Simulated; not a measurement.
# The zinc atom (singlet): density functionals in def2-QZVPP, part 2 of 2

Gaussian basis; def2-QZVPP, all electrons in the functionals, frozen cores in the correlation of double hybrids and RPA.

## 11. r2SCAN0 (restricted)

in.yaml reads:

```yaml
crystal:
  periodic: [false, false, false]
  atoms:
    - {symbol: Zn, position_ang: [0.000000, 0.000000, 0.000000]}
basis:
  gaussian: {orbitals: "def2-QZVPP.json"}
hamiltonian: {xc: {name: r2SCAN0}}
```

Run with:

```
$ dft run in.yaml --threads 1 --pin off --events-out ev --progress --plain --max-ram 2611MiB
```

Output, cut to the lines that bear on the results:

```text
Functional definition: r2SCAN0
  name "r2SCAN0"
  cite "Bursch, Neugebauer, Ehlert & Grimme, J. Chem. Phys. 156, 134105 (2022) doi:10.1063/5.0086040"
  cite "Furness, Kaplan, Ning, Perdew & Sun, J. Phys. Chem. Lett. 11, 8208 (2020) doi:10.1021/acs.jpclett.0c02405"
  cite "Furness, Kaplan, Ning, Perdew & Sun, J. Phys. Chem. Lett. 11, 9248 (2020) doi:10.1021/acs.jpclett.0c03077"
  parent r2scan
[...]
662 factors; their error is unknown
[...]
mean field -48419.30810515 eV, -1779.3767530786 hartree, gradient 1.0e-5 eV, S^2 0.000000; 0 other end points of the search recorded, 0 dependent functions left out
reference -48419.30811351 eV, -1779.3767533857 hartree; 15, 15 occupied and 85, 85 virtual orbitals, 662 factors
Total energy: -48419.30811351 eV, -1779.3767533857 hartree
```

Run time: 1.8 s. Hardware: 1 thread of Intel Xeon, shared host.

## 12. BHLYP (restricted)

in.yaml, as its differences from that of step 11:

```diff
@@ -6,2 +6,2 @@
   gaussian: {orbitals: "def2-QZVPP.json"}
-hamiltonian: {xc: {name: r2SCAN0}}
+hamiltonian: {xc: {name: BHLYP}}
```

The command is unchanged.

Output:

```text
Functional definition: BHLYP
  name "BHLYP"
  cite "Becke, J. Chem. Phys. 98, 1372 (1993) doi:10.1063/1.464304"
  cite "Becke, Phys. Rev. A 38, 3098 (1988) doi:10.1103/PhysRevA.38.3098"
  cite "Lee, Yang & Parr, Phys. Rev. B 37, 785 (1988) doi:10.1103/PhysRevB.37.785"
  parameter a = 0.5
  exchange = (1 - a)*b88_x + a*exact_x
  correlation = lyp_c
745 factors; their error is unknown
mean field evaluation 1: about -48419.6575 eV, gradient 8.5e0 eV
mean field evaluation 2: about -48419.6033 eV, gradient 1.3e1 eV
mean field evaluation 4: about -48419.7020 eV, gradient 1.0e-1 eV
mean field evaluation 8: about -48419.8884 eV, gradient 1.1e-3 eV
mean field -48419.88839424 eV, -1779.3980783090 hartree, gradient 9.4e-6 eV, S^2 0.000000; 0 other end points of the search recorded, 0 dependent functions left out
reference -48419.88849811 eV, -1779.3980821262 hartree; 15, 15 occupied and 85, 85 virtual orbitals, 745 factors
Total energy: -48419.88849811 eV, -1779.3980821262 hartree
```

Wall time 1.5 s (1 thread of Intel Xeon, shared host).

## 13. CAM-B3LYP (restricted)

in.yaml, as its differences from that of step 12:

```diff
@@ -6,2 +6,2 @@
   gaussian: {orbitals: "def2-QZVPP.json"}
-hamiltonian: {xc: {name: BHLYP}}
+hamiltonian: {xc: {name: CAM-B3LYP}}
```

Same command.

Output, cut to the lines that bear on the results:

```text
Functional definition: CAM-B3LYP
  name "CAM-B3LYP"
  cite "Yanai, Tew & Handy, Chem. Phys. Lett. 393, 51 (2004) doi:10.1016/j.cplett.2004.06.011"
  cite "Iikura, Tsuneda, Yanai & Hirao, J. Chem. Phys. 115, 3540 (2001) doi:10.1063/1.1383587"
  cite "Becke, Phys. Rev. A 38, 3098 (1988) doi:10.1103/PhysRevA.38.3098"
  cite "Lee, Yang & Parr, Phys. Rev. B 37, 785 (1988) doi:10.1103/PhysRevB.37.785"
  cite "Vosko, Wilk & Nusair, Can. J. Phys. 58, 1200 (1980) doi:10.1139/p80-159"
[...]
  # Exact exchange under (alpha + beta erf(omega r))/r, Becke's under what is left of 1/r.
[...]
639 factors; their error is unknown
89 factors; integrals over basis functions are off by at most 3.3e-4 eV
[...]
mean field -48424.05154782 eV, -1779.5510713814 hartree, gradient 1.2e-5 eV, S^2 0.000000; 0 other end points of the search recorded, 0 dependent functions left out
reference -48424.05162377 eV, -1779.5510741725 hartree; 15, 15 occupied and 85, 85 virtual orbitals, 639 factors
Total energy: -48424.05162377 eV, -1779.5510741725 hartree
```

Wall time 1.6 s (1 thread of Intel Xeon, shared host).

## 14. wB97X-V (restricted)

in.yaml, as its differences from that of step 13:

```diff
@@ -6,2 +6,2 @@
   gaussian: {orbitals: "def2-QZVPP.json"}
-hamiltonian: {xc: {name: CAM-B3LYP}}
+hamiltonian: {xc: {name: wB97X-V}}
```

Same command.

Output, cut to the lines that bear on the results:

```text
Functional definition: wB97X-V
  name "wB97X-V"
  cite "Mardirossian & Head-Gordon, Phys. Chem. Chem. Phys. 16, 9904 (2014) doi:10.1039/C3CP54374A"
  cite "Becke, J. Chem. Phys. 107, 8554 (1997) doi:10.1063/1.475007"
  cite "Vydrov & Van Voorhis, J. Chem. Phys. 133, 244103 (2010) doi:10.1063/1.3521275"
[...]
      + integral(e_c_pw_opposite_spin*poly(b97_u_opposite, cos0, cos1)) + vv10(b, c)
624 factors; their error is unknown
87 factors; integrals over basis functions are off by at most 1.9e-4 eV
[...]
mean field -48416.16591217 eV, -1779.2612796161 hartree, gradient 4.8e-5 eV, S^2 0.000000; 0 other end points of the search recorded, 0 dependent functions left out
reference -48416.16591074 eV, -1779.2612795638 hartree; 15, 15 occupied and 85, 85 virtual orbitals, 624 factors
Total energy: -48416.16591074 eV, -1779.2612795638 hartree
```

It took 2.4 s on 1 thread of Intel Xeon, shared host.

## 15. wB97M-V (restricted)

in.yaml, as its differences from that of step 14:

```diff
@@ -6,2 +6,3 @@
   gaussian: {orbitals: "def2-QZVPP.json"}
-hamiltonian: {xc: {name: wB97X-V}}
+hamiltonian: {xc: {name: wB97M-V}}
+output: {orbitals: {seedname: orbitals}}
```

Launched as before.

Output, cut to the lines that bear on the results:

```text
Functional definition: wB97M-V
  name "wB97M-V"
  cite "Mardirossian & Head-Gordon, J. Chem. Phys. 144, 214110 (2016) doi:10.1063/1.4952647"
  cite "Becke, J. Chem. Phys. 107, 8554 (1997) doi:10.1063/1.475007"
  cite "Vydrov & Van Voorhis, J. Chem. Phys. 133, 244103 (2010) doi:10.1063/1.3521275"
  # Of w^i u^j: cxij and so on, Table III.
[...]
  gx(w, u) = 1 - cx + cx01*u + cx10*w
  gss(w, u) = css00 + css04*u^4 + css10*w + css20*w^2 + css43*w^4*u^3
  gos(w, u) = cos00 + cos10*w + (cos20 + cos21*u)*w^2 + (cos60 + cos61*u)*w^6
[...]
      + integral(e_c_pw_mod_opposite_spin*gos(b97_w_opposite, b97_u_opposite)) + vv10(b, c)
611 factors; their error is unknown
87 factors; integrals over basis functions are off by at most 1.9e-4 eV
[...]
mean field -48418.25587547 eV, -1779.3380843511 hartree, gradient 3.3e-5 eV, S^2 0.000000; 0 other end points of the search recorded, 0 dependent functions left out
reference -48418.25591133 eV, -1779.3380856690 hartree; 15, 15 occupied and 85, 85 virtual orbitals, 611 factors
Total energy: -48418.25591133 eV, -1779.3380856690 hartree
```

Wall time 3.1 s (1 thread of Intel Xeon, shared host).

## 16. HSE06 (restricted)

in.yaml reads:

```yaml
crystal:
  periodic: [false, false, false]
  atoms:
    - {symbol: Zn, position_ang: [0.000000, 0.000000, 0.000000]}
basis:
  gaussian: {orbitals: "def2-QZVPP.json"}
hamiltonian: {xc: {name: HSE06}}
```

The command is unchanged.

Output, cut to the lines that bear on the results:

```text
Functional definition: HSE06
  name "HSE06"
  cite "Heyd, Scuseria & Ernzerhof, J. Chem. Phys. 118, 8207 (2003) doi:10.1063/1.1564060"
  cite "Krukau, Vydrov, Izmaylov & Scuseria, J. Chem. Phys. 125, 224106 (2006) doi:10.1063/1.2404663"
  cite "Heyd & Scuseria, J. Chem. Phys. 120, 7274 (2004) doi:10.1063/1.1668634"
  cite "Ernzerhof & Perdew, J. Chem. Phys. 109, 3313 (1998) doi:10.1063/1.476928"
  cite "Perdew, Burke & Ernzerhof, Phys. Rev. Lett. 77, 3865 (1996) doi:10.1103/PhysRevLett.77.3865"
  parent pbe
[...]
  # The whole range is PBE's own exchange, as in plane waves. The composition of these papers is wPBEh.
[...]
662 factors; their error is unknown
26 factors; integrals over basis functions are off by at most 7.1e-5 eV
[...]
mean field -48414.07591471 eV, -1779.1844736264 hartree, gradient 6.9e-5 eV, S^2 0.000000; 0 other end points of the search recorded, 0 dependent functions left out
reference -48414.07594432 eV, -1779.1844747144 hartree; 15, 15 occupied and 85, 85 virtual orbitals, 662 factors
Total energy: -48414.07594432 eV, -1779.1844747144 hartree
```

It took 1.4 s on 1 thread of Intel Xeon, shared host.

## 17. B2PLYP (restricted)

in.yaml, as its differences from that of step 16:

```diff
@@ -6,2 +6,3 @@
   gaussian: {orbitals: "def2-QZVPP.json"}
-hamiltonian: {xc: {name: HSE06}}
+hamiltonian: {xc: {name: B2PLYP}}
+correlation: {electrons: outside_noble_gas}
```

The command is unchanged.

Output, cut to the lines that bear on the results:

```text
Functional definition: B2PLYP
  name "B2PLYP"
  cite "Grimme, J. Chem. Phys. 124, 034108 (2006) doi:10.1063/1.2148954"
  cite "Becke, Phys. Rev. A 38, 3098 (1988) doi:10.1103/PhysRevA.38.3098"
  cite "Lee, Yang & Parr, Phys. Rev. B 37, 785 (1988) doi:10.1103/PhysRevB.37.785"
[...]
700 factors; integrals over basis functions are off by at most 2.2e-4 eV
[...]
mean field -48409.16616341 eV, -1779.0040435941 hartree, gradient 4.1e-6 eV, S^2 0.000000; 0 other end points of the search recorded, 0 dependent functions left out
9 core orbitals not correlated: weight in the atoms' cores, before any rotation towards them, 1.000 or more for the frozen orbitals, at most 0.000 for the correlated occupied ones
reference -48409.16625929 eV, -1779.0040471174 hartree; 6, 6 occupied and 85, 85 virtual orbitals, 700 factors
second order -16.73339396 eV of doubles, -0.00000000 eV of singles
Total energy: -48413.68427566 eV, -1779.1700811565 hartree
```

Wall time 2.8 s (1 thread of Intel Xeon, shared host).

## 18. PBE-QIDH (restricted)

in.yaml, as its differences from that of step 17:

```diff
@@ -6,3 +6,3 @@
   gaussian: {orbitals: "def2-QZVPP.json"}
-hamiltonian: {xc: {name: B2PLYP}}
+hamiltonian: {xc: {name: PBE-QIDH}}
 correlation: {electrons: outside_noble_gas}
```

The command is unchanged.

Output, cut to the lines that bear on the results:

```text
Functional definition: PBE-QIDH
  name "PBE-QIDH"
  cite "Brémond, Sancho-García, Pérez-Jiménez & Adamo, J. Chem. Phys. 141, 031101 (2014) doi:10.1063/1.4890314"
  cite "Perdew, Burke & Ernzerhof, Phys. Rev. Lett. 77, 3865 (1996) doi:10.1103/PhysRevLett.77.3865"
[...]
700 factors; integrals over basis functions are off by at most 2.2e-4 eV
[...]
mean field -48402.31898669 eV, -1778.7524144907 hartree, gradient 8.8e-6 eV, S^2 0.000000; 0 other end points of the search recorded, 0 dependent functions left out
9 core orbitals not correlated: weight in the atoms' cores, before any rotation towards them, 1.000 or more for the frozen orbitals, at most 0.000 for the correlated occupied ones
reference -48402.31899556 eV, -1778.7524148168 hartree; 6, 6 occupied and 85, 85 virtual orbitals, 700 factors
second order -15.72426175 eV of doubles, -0.00000000 eV of singles
Total energy: -48407.56041615 eV, -1778.9450334704 hartree
```

Run time: 2.5 s. Hardware: 1 thread of Intel Xeon, shared host.

## 19. Side by side

| functional | energy (eV) | ⟨S²⟩ | time |
| --- | --- | --- | --- |
| SPW92 | -48342.2987 | 0.000 | 0.68 s |
| PBE | -48413.7702 | 0.000 | 1.1 s |
| BLYP | -48423.6790 | 0.000 | 1.2 s |
| revPBE | -48417.8543 | 0.000 | 0.91 s |
| r2SCAN | -48420.3582 | 0.000 | 1.5 s |
| B97M-V | -48411.2480 | 0.000 | 2.6 s |
| PBE0 | -48414.1158 | 0.000 | 1.3 s |
| B3LYP | -48422.5457 | 0.000 | 1.5 s |
| r2SCANh | -48419.9274 | 0.000 | 1.9 s |
| r2SCAN0 | -48419.3081 | 0.000 | 1.8 s |
| BHLYP | -48419.8885 | 0.000 | 1.5 s |
| CAM-B3LYP | -48424.0516 | 0.000 | 1.6 s |
| wB97X-V | -48416.1659 | 0.000 | 2.4 s |
| wB97M-V | -48418.2559 | 0.000 | 3.1 s |
| HSE06 | -48414.0759 | 0.000 | 1.4 s |
| B2PLYP | -48413.6843 | 0.000 | 2.8 s |
| PBE-QIDH | -48407.5604 | 0.000 | 2.5 s |

Orbital levels of the runs that wrote orbitals: PBE HOMO -5.83, LUMO -1.15 eV; PBE0 HOMO -6.54, LUMO -0.56 eV; wB97M-V HOMO -8.64, LUMO 0.64 eV.

## 20. Outcome

This closing draws on all 2 parts.

```
                quantity                        value
spread of total energies                      81.8 eV
       quickest, slowest  SPW92 0.68 s, wB97M-V 3.1 s
```

**Reading.** Total energies of different functionals can't be ranked; only differences within one functional count. These atomic energies are the zero for atomisation energies at the same level.
